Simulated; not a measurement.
# AlGeH (singlet): PBE, BLYP, r2SCAN, B97M-V, PBE0, B3LYP, wB97M-V, B2PLYP over vertical spin and charge gaps, def2-QZVPP

How well do these functionals follow the top wave-function level for AlGeH (singlet) over vertical spin and charge gaps?

Method: def2-QZVPP, all electrons in the functionals, frozen cores in the correlation of double hybrids and RPA; program: unnamed code, Gaussian basis.

Plan: PBE, BLYP, r2SCAN, B97M-V, PBE0, B3LYP, wB97M-V, B2PLYP, at charge 0, singlet; charge 1, doublet.

4 further runs of the same task are left out: 4 set aside as unsound or not needed.

### 1 The system

The geometry is a PBE0/def2-TZVP stationary point (not a proven minimum). No spin-orbit coupling is included. The filled d shell of Ge may be among the frozen orbitals whatever the setting's name suggests; the logs give the count.

3 atoms, charge 0, spin multiplicity 1.

Atoms are counted from 1 here; the program's logs count them from 0.

Bond lengths: Ge1–Al2 2.407 Å, Al2–H3 1.597 Å. Angles: Ge1–Al2–H3 180.0°.

Geometry (Å):

```xyz
3
charge 0, multiplicity 1
Ge    0.0000    0.0000    2.1368
Al    0.0000    0.0000   -0.2697
H     0.0000    0.0000   -1.8671
```

No dispersion term is added; B97M-V, wB97M-V hold VV10 nonlocal correlation. B3LYP takes the VWN-RPA correlation.

The geometry shown and the zero of energy belong to the point charge 0, singlet. The yardstick, RCCSD(T), and other wave-function levels (R restricted, U unrestricted, valence and pair active spaces) come from earlier runs.

### 2 PBE, charge 0, singlet

File in.yaml:

```yaml
crystal:
  periodic: [false, false, false]
  atoms:
    - {symbol: Ge, position_ang: [0.000000, 0.000000, 2.136836]}
    - {symbol: Al, position_ang: [0.000000, 0.000000, -0.269737]}
    - {symbol: H, position_ang: [0.000000, 0.000000, -1.867099]}
basis:
  gaussian: {orbitals: "def2-QZVPP.json"}
magnetization: {spin_polarized: true, initial_magnetization: 0}
hamiltonian: {xc: {name: PBE}}
output: {orbitals: {seedname: orbitals}}
```

Command:

```console
> dft run in.yaml --threads 1 --pin off --events-out ev --progress --plain --max-ram 2393MiB
```

The program printed:

```text
Functional definition: PBE
  name "PBE"
  cite "Perdew, Burke & Ernzerhof, Phys. Rev. Lett. 77, 3865 (1996) doi:10.1103/PhysRevLett.77.3865"
  parent pbe
  parameter kappa = 0.804
  parameter beta = 0.06672455060314922
  exchange = pbe_x(kappa = kappa, mu = beta*pi^2/3)
  correlation = pbe_c(beta = beta)
913 factors; their error is unknown
mean field evaluation 1: about -63117.1213 eV, gradient 1.5e1 eV
mean field evaluation 2: about -63117.5279 eV, gradient 1.4e1 eV
mean field evaluation 4: about -63118.0895 eV, gradient 4.3e0 eV
mean field evaluation 8: about -63118.0754 eV, gradient 4.3e0 eV
mean field evaluation 16: about -63118.5901 eV, gradient 2.2e0 eV
mean field evaluation 32: about -63117.1213 eV, gradient 1.5e1 eV
mean field evaluation 64: about -63116.9290 eV, gradient 2.3e-1 eV
mean field evaluation 96: about -63118.1743 eV, gradient 1.9e-3 eV
mean field -63118.80604214 eV, -2319.5733385853 hartree, gradient 1.1e-5 eV, S^2 1.007744; 10 other end points of the search recorded, 0 dependent functions left out
reference -63118.80608441 eV, -2319.5733401388 hartree; 23, 23 occupied and 166, 166 virtual orbitals, 913 factors
Total energy: -63118.80608441 eV, -2319.5733401388 hartree
```

Run time: 40 s. Hardware: 1 thread of Arm Neoverse V2, shared host; peak memory 0.46 GiB.

From the report: ⟨S²⟩ of the determinant 1.008 (pure singlet: 0.00). The determinant is far from a pure spin state, so its energy mixes those of several spin states (harmless only where they are near-degenerate, as at dissociation).

### 3 PBE, charge 1, doublet

Edit in.yaml of step 2 so:

```diff
@@ -8,3 +8,4 @@
   gaussian: {orbitals: "def2-QZVPP.json"}
-magnetization: {spin_polarized: true, initial_magnetization: 0}
+total_charge: 1
+magnetization: {spin_polarized: true, initial_magnetization: 1}
 hamiltonian: {xc: {name: PBE}}
```

The command is unchanged.

The program printed:

```text
Functional definition: PBE
  name "PBE"
  cite "Perdew, Burke & Ernzerhof, Phys. Rev. Lett. 77, 3865 (1996) doi:10.1103/PhysRevLett.77.3865"
  parent pbe
  parameter kappa = 0.804
  parameter beta = 0.06672455060314922
  exchange = pbe_x(kappa = kappa, mu = beta*pi^2/3)
  correlation = pbe_c(beta = beta)
913 factors; their error is unknown
mean field evaluation 1: about -63110.2014 eV, gradient 1.3e1 eV
mean field evaluation 2: about -63110.8922 eV, gradient 8.8e0 eV
mean field evaluation 4: about -63111.3736 eV, gradient 1.5e0 eV
mean field evaluation 8: about -63111.3738 eV, gradient 2.4e-2 eV
mean field evaluation 16: about -63111.3738 eV, gradient 2.2e-5 eV
mean field evaluation 32: about -63111.2811 eV, gradient 3.6e0 eV
mean field evaluation 64: about -63107.4700 eV, gradient 1.2e0 eV
mean field -63111.37377773 eV, -2319.3002079059 hartree, gradient 1.2e-5 eV, S^2 0.752852; 10 other end points of the search recorded, 0 dependent functions left out
reference -63111.37382131 eV, -2319.3002095074 hartree; 23, 22 occupied and 166, 167 virtual orbitals, 913 factors
Total energy: -63111.37382131 eV, -2319.3002095074 hartree
```

Run time: 30 s. Hardware: 1 thread of Arm Neoverse V2, shared host; peak memory 0.43 GiB.

From the report: ⟨S²⟩ of the determinant 0.753 (pure doublet: 0.75).

From charge 0, singlet: +171.4 kcal/mol.

### 4 BLYP, charge 0, singlet

Edit in.yaml of step 3 so:

```diff
@@ -8,5 +8,3 @@
   gaussian: {orbitals: "def2-QZVPP.json"}
-total_charge: 1
-magnetization: {spin_polarized: true, initial_magnetization: 1}
-hamiltonian: {xc: {name: PBE}}
-output: {orbitals: {seedname: orbitals}}
+magnetization: {spin_polarized: true, initial_magnetization: 0}
+hamiltonian: {xc: {name: BLYP}}
```

Same command.

The program printed (excerpt; [...] marks lines left out):

```text
Functional definition: BLYP
  name "BLYP"
  cite "Becke, Phys. Rev. A 38, 3098 (1988) doi:10.1103/PhysRevA.38.3098"
  cite "Lee, Yang & Parr, Phys. Rev. B 37, 785 (1988) doi:10.1103/PhysRevB.37.785"
[...]
913 factors; their error is unknown
[...]
mean field -63132.98954535 eV, -2320.0945727145 hartree, gradient 7.6e-6 eV, S^2 1.004999; 10 other end points of the search recorded, 0 dependent functions left out
reference -63132.98982298 eV, -2320.0945829171 hartree; 23, 23 occupied and 166, 166 virtual orbitals, 913 factors
Total energy: -63132.98982298 eV, -2320.0945829171 hartree
```

It took 42 s on 1 thread of Arm Neoverse V2, shared host; peak memory 0.43 GiB.

From the report: ⟨S²⟩ of the determinant 1.005 (pure singlet: 0.00). The determinant is far from a pure spin state, so its energy mixes those of several spin states (harmless only where they are near-degenerate, as at dissociation).

### 5 BLYP, charge 1, doublet

Edit in.yaml of step 4 so:

```diff
@@ -8,3 +8,4 @@
   gaussian: {orbitals: "def2-QZVPP.json"}
-magnetization: {spin_polarized: true, initial_magnetization: 0}
+total_charge: 1
+magnetization: {spin_polarized: true, initial_magnetization: 1}
 hamiltonian: {xc: {name: BLYP}}
```

Launched as before.

The program printed (excerpt; [...] marks lines left out):

```text
Functional definition: BLYP
  name "BLYP"
  cite "Becke, Phys. Rev. A 38, 3098 (1988) doi:10.1103/PhysRevA.38.3098"
  cite "Lee, Yang & Parr, Phys. Rev. B 37, 785 (1988) doi:10.1103/PhysRevB.37.785"
[...]
913 factors; their error is unknown
[...]
mean field -63125.74217227 eV, -2319.8282366662 hartree, gradient 2.4e-5 eV, S^2 0.751842; 11 other end points of the search recorded, 0 dependent functions left out
reference -63125.74246563 eV, -2319.8282474468 hartree; 23, 22 occupied and 166, 167 virtual orbitals, 913 factors
Total energy: -63125.74246563 eV, -2319.8282474468 hartree
```

Run time: 37 s. Hardware: 1 thread of Arm Neoverse V2, shared host; peak memory 0.43 GiB.

From the report: ⟨S²⟩ of the determinant 0.752 (pure doublet: 0.75).

From charge 0, singlet: +167.1 kcal/mol.

### 6 r2SCAN, charge 0, singlet

Edit in.yaml of step 5 so:

```diff
@@ -8,4 +8,3 @@
   gaussian: {orbitals: "def2-QZVPP.json"}
-total_charge: 1
-magnetization: {spin_polarized: true, initial_magnetization: 1}
-hamiltonian: {xc: {name: BLYP}}
+magnetization: {spin_polarized: true, initial_magnetization: 0}
+hamiltonian: {xc: {name: r2SCAN}}
```

Launched as before.

The program printed (excerpt; [...] marks lines left out):

```text
Functional definition: r2SCAN
  name "r2SCAN"
  cite "Furness, Kaplan, Ning, Perdew & Sun, J. Phys. Chem. Lett. 11, 8208 (2020) doi:10.1021/acs.jpclett.0c02405"
  cite "Furness, Kaplan, Ning, Perdew & Sun, J. Phys. Chem. Lett. 11, 9248 (2020) doi:10.1021/acs.jpclett.0c03077"
  parent r2scan
[...]
913 factors; their error is unknown
[...]
mean field -63129.93793519 eV, -2319.9824281095 hartree, gradient 2.6e-5 eV, S^2 1.017384; 10 other end points of the search recorded, 0 dependent functions left out
reference -63129.93795698 eV, -2319.9824289102 hartree; 23, 23 occupied and 166, 166 virtual orbitals, 913 factors
Total energy: -63129.93795698 eV, -2319.9824289102 hartree
```

It took 1.8 min on 1 thread of Arm Neoverse V2, shared host; peak memory 0.51 GiB.

From the report: ⟨S²⟩ of the determinant 1.017 (pure singlet: 0.00). The determinant is far from a pure spin state, so its energy mixes those of several spin states (harmless only where they are near-degenerate, as at dissociation).

### 7 r2SCAN, charge 1, doublet

Edit in.yaml of step 6 so:

```diff
@@ -8,3 +8,4 @@
   gaussian: {orbitals: "def2-QZVPP.json"}
-magnetization: {spin_polarized: true, initial_magnetization: 0}
+total_charge: 1
+magnetization: {spin_polarized: true, initial_magnetization: 1}
 hamiltonian: {xc: {name: r2SCAN}}
```

Launched as before.

The program printed (excerpt; [...] marks lines left out):

```text
Functional definition: r2SCAN
  name "r2SCAN"
  cite "Furness, Kaplan, Ning, Perdew & Sun, J. Phys. Chem. Lett. 11, 8208 (2020) doi:10.1021/acs.jpclett.0c02405"
  cite "Furness, Kaplan, Ning, Perdew & Sun, J. Phys. Chem. Lett. 11, 9248 (2020) doi:10.1021/acs.jpclett.0c03077"
  parent r2scan
[...]
913 factors; their error is unknown
[...]
mean field -63122.31558891 eV, -2319.7023120502 hartree, gradient 1.8e-5 eV, S^2 0.911935; 11 other end points of the search recorded, 0 dependent functions left out
reference -63122.31560615 eV, -2319.7023126836 hartree; 23, 22 occupied and 166, 167 virtual orbitals, 913 factors
Total energy: -63122.31560615 eV, -2319.7023126836 hartree
```

Run time: 84 s. Hardware: 1 thread of Arm Neoverse V2, shared host; peak memory 0.51 GiB.

From the report: ⟨S²⟩ of the determinant 0.912 (pure doublet: 0.75).

From charge 0, singlet: +175.8 kcal/mol.

### 8 B97M-V, charge 0, singlet

Edit in.yaml of step 7 so:

```diff
@@ -8,4 +8,3 @@
   gaussian: {orbitals: "def2-QZVPP.json"}
-total_charge: 1
-magnetization: {spin_polarized: true, initial_magnetization: 1}
-hamiltonian: {xc: {name: r2SCAN}}
+magnetization: {spin_polarized: true, initial_magnetization: 0}
+hamiltonian: {xc: {name: B97M-V}}
```

Launched as before.

The program printed (excerpt; [...] marks lines left out):

```text
Functional definition: B97M-V
  name "B97M-V"
  cite "Mardirossian & Head-Gordon, J. Chem. Phys. 142, 074111 (2015) doi:10.1063/1.4907719"
  cite "Becke, J. Chem. Phys. 107, 8554 (1997) doi:10.1063/1.475007"
  cite "Vydrov & Van Voorhis, J. Chem. Phys. 133, 244103 (2010) doi:10.1063/1.3521275"
  # Of w^i u^j: cxij and so on, Table III.
[...]
  gx(w, u) = cx00 + cx01*u + cx02*u^2 + (cx10 + cx11*u)*w
  gss(w, u) = css00 + css02*u^2 + css10*w + (css32*w^3 + css42*w^4)*u^2
  gos(w, u) = cos00 + cos01*u + cos03*u^3 + cos10*w + cos32*w^3*u^2
[...]
      + integral(e_c_pw_mod_opposite_spin*gos(b97_w_opposite, b97_u_opposite)) + vv10(b, c)
913 factors; their error is unknown
[...]
mean field -63118.57144102 eV, -2319.5647171532 hartree, gradient 1.4e-5 eV, S^2 1.007872; 10 other end points of the search recorded, 0 dependent functions left out
reference -63118.57150284 eV, -2319.5647194250 hartree; 23, 23 occupied and 166, 166 virtual orbitals, 913 factors
Total energy: -63118.57150284 eV, -2319.5647194250 hartree
```

It took 1.8 min on 1 thread of Arm Neoverse V2, shared host; peak memory 0.55 GiB.

From the report: ⟨S²⟩ of the determinant 1.008 (pure singlet: 0.00). The determinant is far from a pure spin state, so its energy mixes those of several spin states (harmless only where they are near-degenerate, as at dissociation).

### 9 B97M-V, charge 1, doublet

Edit in.yaml of step 8 so:

```diff
@@ -8,3 +8,4 @@
   gaussian: {orbitals: "def2-QZVPP.json"}
-magnetization: {spin_polarized: true, initial_magnetization: 0}
+total_charge: 1
+magnetization: {spin_polarized: true, initial_magnetization: 1}
 hamiltonian: {xc: {name: B97M-V}}
```

The command is unchanged.

The program printed (excerpt; [...] marks lines left out):

```text
Functional definition: B97M-V
  name "B97M-V"
  cite "Mardirossian & Head-Gordon, J. Chem. Phys. 142, 074111 (2015) doi:10.1063/1.4907719"
  cite "Becke, J. Chem. Phys. 107, 8554 (1997) doi:10.1063/1.475007"
  cite "Vydrov & Van Voorhis, J. Chem. Phys. 133, 244103 (2010) doi:10.1063/1.3521275"
  # Of w^i u^j: cxij and so on, Table III.
[...]
  gx(w, u) = cx00 + cx01*u + cx02*u^2 + (cx10 + cx11*u)*w
  gss(w, u) = css00 + css02*u^2 + css10*w + (css32*w^3 + css42*w^4)*u^2
  gos(w, u) = cos00 + cos01*u + cos03*u^3 + cos10*w + cos32*w^3*u^2
[...]
      + integral(e_c_pw_mod_opposite_spin*gos(b97_w_opposite, b97_u_opposite)) + vv10(b, c)
913 factors; their error is unknown
[...]
mean field -63111.23577227 eV, -2319.2951362990 hartree, gradient 2.2e-5 eV, S^2 0.753570; 2 other end points of the search recorded, 0 dependent functions left out
reference -63111.23583547 eV, -2319.2951386214 hartree; 23, 22 occupied and 166, 167 virtual orbitals, 913 factors
Total energy: -63111.23583547 eV, -2319.2951386214 hartree
```

Wall time 38 s (1 thread of Arm Neoverse V2, shared host); peak memory 0.54 GiB.

From the report: ⟨S²⟩ of the determinant 0.754 (pure doublet: 0.75).

From charge 0, singlet: +169.2 kcal/mol.

### 10 PBE0, charge 0, singlet

Edit in.yaml of step 9 so:

```diff
@@ -8,4 +8,4 @@
   gaussian: {orbitals: "def2-QZVPP.json"}
-total_charge: 1
-magnetization: {spin_polarized: true, initial_magnetization: 1}
-hamiltonian: {xc: {name: B97M-V}}
+magnetization: {spin_polarized: true, initial_magnetization: 0}
+hamiltonian: {xc: {name: PBE0}}
+output: {orbitals: {seedname: orbitals}}
```

The command is unchanged.

The program printed (excerpt; [...] marks lines left out):

```text
Functional definition: PBE0
  name "PBE0"
  cite "Adamo & Barone, J. Chem. Phys. 110, 6158 (1999) doi:10.1063/1.478522"
  cite "Perdew, Burke & Ernzerhof, Phys. Rev. Lett. 77, 3865 (1996) doi:10.1103/PhysRevLett.77.3865"
  parent pbe
[...]
1015 factors; their error is unknown
[...]
mean field -63120.64818886 eV, -2319.6410362286 hartree, gradient 2.6e-5 eV, S^2 1.009987; 5 other end points of the search recorded, 0 dependent functions left out
reference -63120.64822105 eV, -2319.6410374114 hartree; 23, 23 occupied and 166, 166 virtual orbitals, 1015 factors
Total energy: -63120.64822105 eV, -2319.6410374114 hartree
```

Wall time 43 s (1 thread of Arm Neoverse V2, shared host); peak memory 0.5 GiB.

From the report: ⟨S²⟩ of the determinant 1.010 (pure singlet: 0.00). The determinant is far from a pure spin state, so its energy mixes those of several spin states (harmless only where they are near-degenerate, as at dissociation).

### 11 PBE0, charge 1, doublet

Edit in.yaml of step 10 so:

```diff
@@ -8,3 +8,4 @@
   gaussian: {orbitals: "def2-QZVPP.json"}
-magnetization: {spin_polarized: true, initial_magnetization: 0}
+total_charge: 1
+magnetization: {spin_polarized: true, initial_magnetization: 1}
 hamiltonian: {xc: {name: PBE0}}
```

The command is unchanged.

The program printed:

```text
Functional definition: PBE0
  name "PBE0"
  cite "Adamo & Barone, J. Chem. Phys. 110, 6158 (1999) doi:10.1063/1.478522"
  cite "Perdew, Burke & Ernzerhof, Phys. Rev. Lett. 77, 3865 (1996) doi:10.1103/PhysRevLett.77.3865"
  parent pbe
  parameter a = 0.25
  parameter kappa = 0.804
  parameter beta = 0.06672455060314922
  exchange = (1 - a)*pbe_x(kappa = kappa, mu = beta*pi^2/3) + a*exact_x
  correlation = pbe_c(beta = beta)
1015 factors; their error is unknown
mean field evaluation 1: about -63112.5172 eV, gradient 9.4e0 eV
mean field evaluation 2: about -63112.9977 eV, gradient 4.8e0 eV
mean field evaluation 4: about -63113.1042 eV, gradient 2.4e-1 eV
mean field evaluation 8: about -63113.2512 eV, gradient 2.5e-2 eV
mean field evaluation 16: about -63113.2512 eV, gradient 2.7e-5 eV
mean field -63113.25120384 eV, -2319.3692020429 hartree, gradient 8.1e-6 eV, S^2 0.753751; 1 other end points of the search recorded, 0 dependent functions left out
reference -63113.25123623 eV, -2319.3692032334 hartree; 23, 22 occupied and 166, 167 virtual orbitals, 1015 factors
Total energy: -63113.25123623 eV, -2319.3692032334 hartree
```

It took 22 s on 1 thread of Arm Neoverse V2, shared host; peak memory 0.64 GiB.

From the report: ⟨S²⟩ of the determinant 0.754 (pure doublet: 0.75).

From charge 0, singlet: +170.6 kcal/mol.

### 12 B3LYP, charge 0, singlet

Edit in.yaml of step 11 so:

```diff
@@ -8,5 +8,3 @@
   gaussian: {orbitals: "def2-QZVPP.json"}
-total_charge: 1
-magnetization: {spin_polarized: true, initial_magnetization: 1}
-hamiltonian: {xc: {name: PBE0}}
-output: {orbitals: {seedname: orbitals}}
+magnetization: {spin_polarized: true, initial_magnetization: 0}
+hamiltonian: {xc: {name: B3LYP}}
```

Launched as before.

The program printed (excerpt; [...] marks lines left out):

```text
Functional definition: B3LYP
  name "B3LYP"
  cite "Stephens, Devlin, Chabalowski & Frisch, J. Phys. Chem. 98, 11623 (1994) doi:10.1021/j100096a001"
  cite "Becke, Phys. Rev. A 38, 3098 (1988) doi:10.1103/PhysRevA.38.3098"
  cite "Lee, Yang & Parr, Phys. Rev. B 37, 785 (1988) doi:10.1103/PhysRevB.37.785"
  cite "Vosko, Wilk & Nusair, Can. J. Phys. 58, 1200 (1980) doi:10.1139/p80-159"
[...]
996 factors; their error is unknown
[...]
mean field -63132.91335334 eV, -2320.0917727095 hartree, gradient 1.3e-5 eV, S^2 1.006132; 5 other end points of the search recorded, 0 dependent functions left out
reference -63132.91356410 eV, -2320.0917804550 hartree; 23, 23 occupied and 166, 166 virtual orbitals, 996 factors
Total energy: -63132.91356410 eV, -2320.0917804550 hartree
```

Wall time 42 s (1 thread of Arm Neoverse V2, shared host); peak memory 0.49 GiB.

From the report: ⟨S²⟩ of the determinant 1.006 (pure singlet: 0.00). The determinant is far from a pure spin state, so its energy mixes those of several spin states (harmless only where they are near-degenerate, as at dissociation).

### 13 B3LYP, charge 1, doublet

Edit in.yaml of step 12 so:

```diff
@@ -8,3 +8,4 @@
   gaussian: {orbitals: "def2-QZVPP.json"}
-magnetization: {spin_polarized: true, initial_magnetization: 0}
+total_charge: 1
+magnetization: {spin_polarized: true, initial_magnetization: 1}
 hamiltonian: {xc: {name: B3LYP}}
```

Launched as before.

The program printed (excerpt; [...] marks lines left out):

```text
Functional definition: B3LYP
  name "B3LYP"
  cite "Stephens, Devlin, Chabalowski & Frisch, J. Phys. Chem. 98, 11623 (1994) doi:10.1021/j100096a001"
  cite "Becke, Phys. Rev. A 38, 3098 (1988) doi:10.1103/PhysRevA.38.3098"
  cite "Lee, Yang & Parr, Phys. Rev. B 37, 785 (1988) doi:10.1103/PhysRevB.37.785"
  cite "Vosko, Wilk & Nusair, Can. J. Phys. 58, 1200 (1980) doi:10.1139/p80-159"
[...]
996 factors; their error is unknown
[...]
mean field -63125.54894520 eV, -2319.8211357024 hartree, gradient 2.6e-5 eV, S^2 0.752292; 2 other end points of the search recorded, 0 dependent functions left out
reference -63125.54916456 eV, -2319.8211437635 hartree; 23, 22 occupied and 166, 167 virtual orbitals, 996 factors
Total energy: -63125.54916456 eV, -2319.8211437635 hartree
```

Run time: 18 s. Hardware: 1 thread of Arm Neoverse V2, shared host; peak memory 0.45 GiB.

From the report: ⟨S²⟩ of the determinant 0.752 (pure doublet: 0.75).

From charge 0, singlet: +169.8 kcal/mol.

### 14 wB97M-V, charge 0, singlet

Edit in.yaml of step 13 so:

```diff
@@ -8,4 +8,4 @@
   gaussian: {orbitals: "def2-QZVPP.json"}
-total_charge: 1
-magnetization: {spin_polarized: true, initial_magnetization: 1}
-hamiltonian: {xc: {name: B3LYP}}
+magnetization: {spin_polarized: true, initial_magnetization: 0}
+hamiltonian: {xc: {name: wB97M-V}}
+output: {orbitals: {seedname: orbitals}}
```

The command is unchanged.

The program printed (excerpt; [...] marks lines left out):

```text
Functional definition: wB97M-V
  name "wB97M-V"
  cite "Mardirossian & Head-Gordon, J. Chem. Phys. 144, 214110 (2016) doi:10.1063/1.4952647"
  cite "Becke, J. Chem. Phys. 107, 8554 (1997) doi:10.1063/1.475007"
  cite "Vydrov & Van Voorhis, J. Chem. Phys. 133, 244103 (2010) doi:10.1063/1.3521275"
  # Of w^i u^j: cxij and so on, Table III.
[...]
  gx(w, u) = 1 - cx + cx01*u + cx10*w
  gss(w, u) = css00 + css04*u^4 + css10*w + css20*w^2 + css43*w^4*u^3
  gos(w, u) = cos00 + cos10*w + (cos20 + cos21*u)*w^2 + (cos60 + cos61*u)*w^6
[...]
      + integral(e_c_pw_mod_opposite_spin*gos(b97_w_opposite, b97_u_opposite)) + vv10(b, c)
960 factors; their error is unknown
197 factors; integrals over basis functions are off by at most 5.3e-5 eV
[...]
mean field -63127.08047831 eV, -2319.8774185059 hartree, gradient 2.4e-5 eV, S^2 1.003646; 5 other end points of the search recorded, 0 dependent functions left out
reference -63127.08052475 eV, -2319.8774202126 hartree; 23, 23 occupied and 166, 166 virtual orbitals, 960 factors
Total energy: -63127.08052475 eV, -2319.8774202126 hartree
```

Wall time 92 s (1 thread of Arm Neoverse V2, shared host); peak memory 0.64 GiB.

From the report: ⟨S²⟩ of the determinant 1.004 (pure singlet: 0.00). The determinant is far from a pure spin state, so its energy mixes those of several spin states (harmless only where they are near-degenerate, as at dissociation).

[end of part 1 of 2]
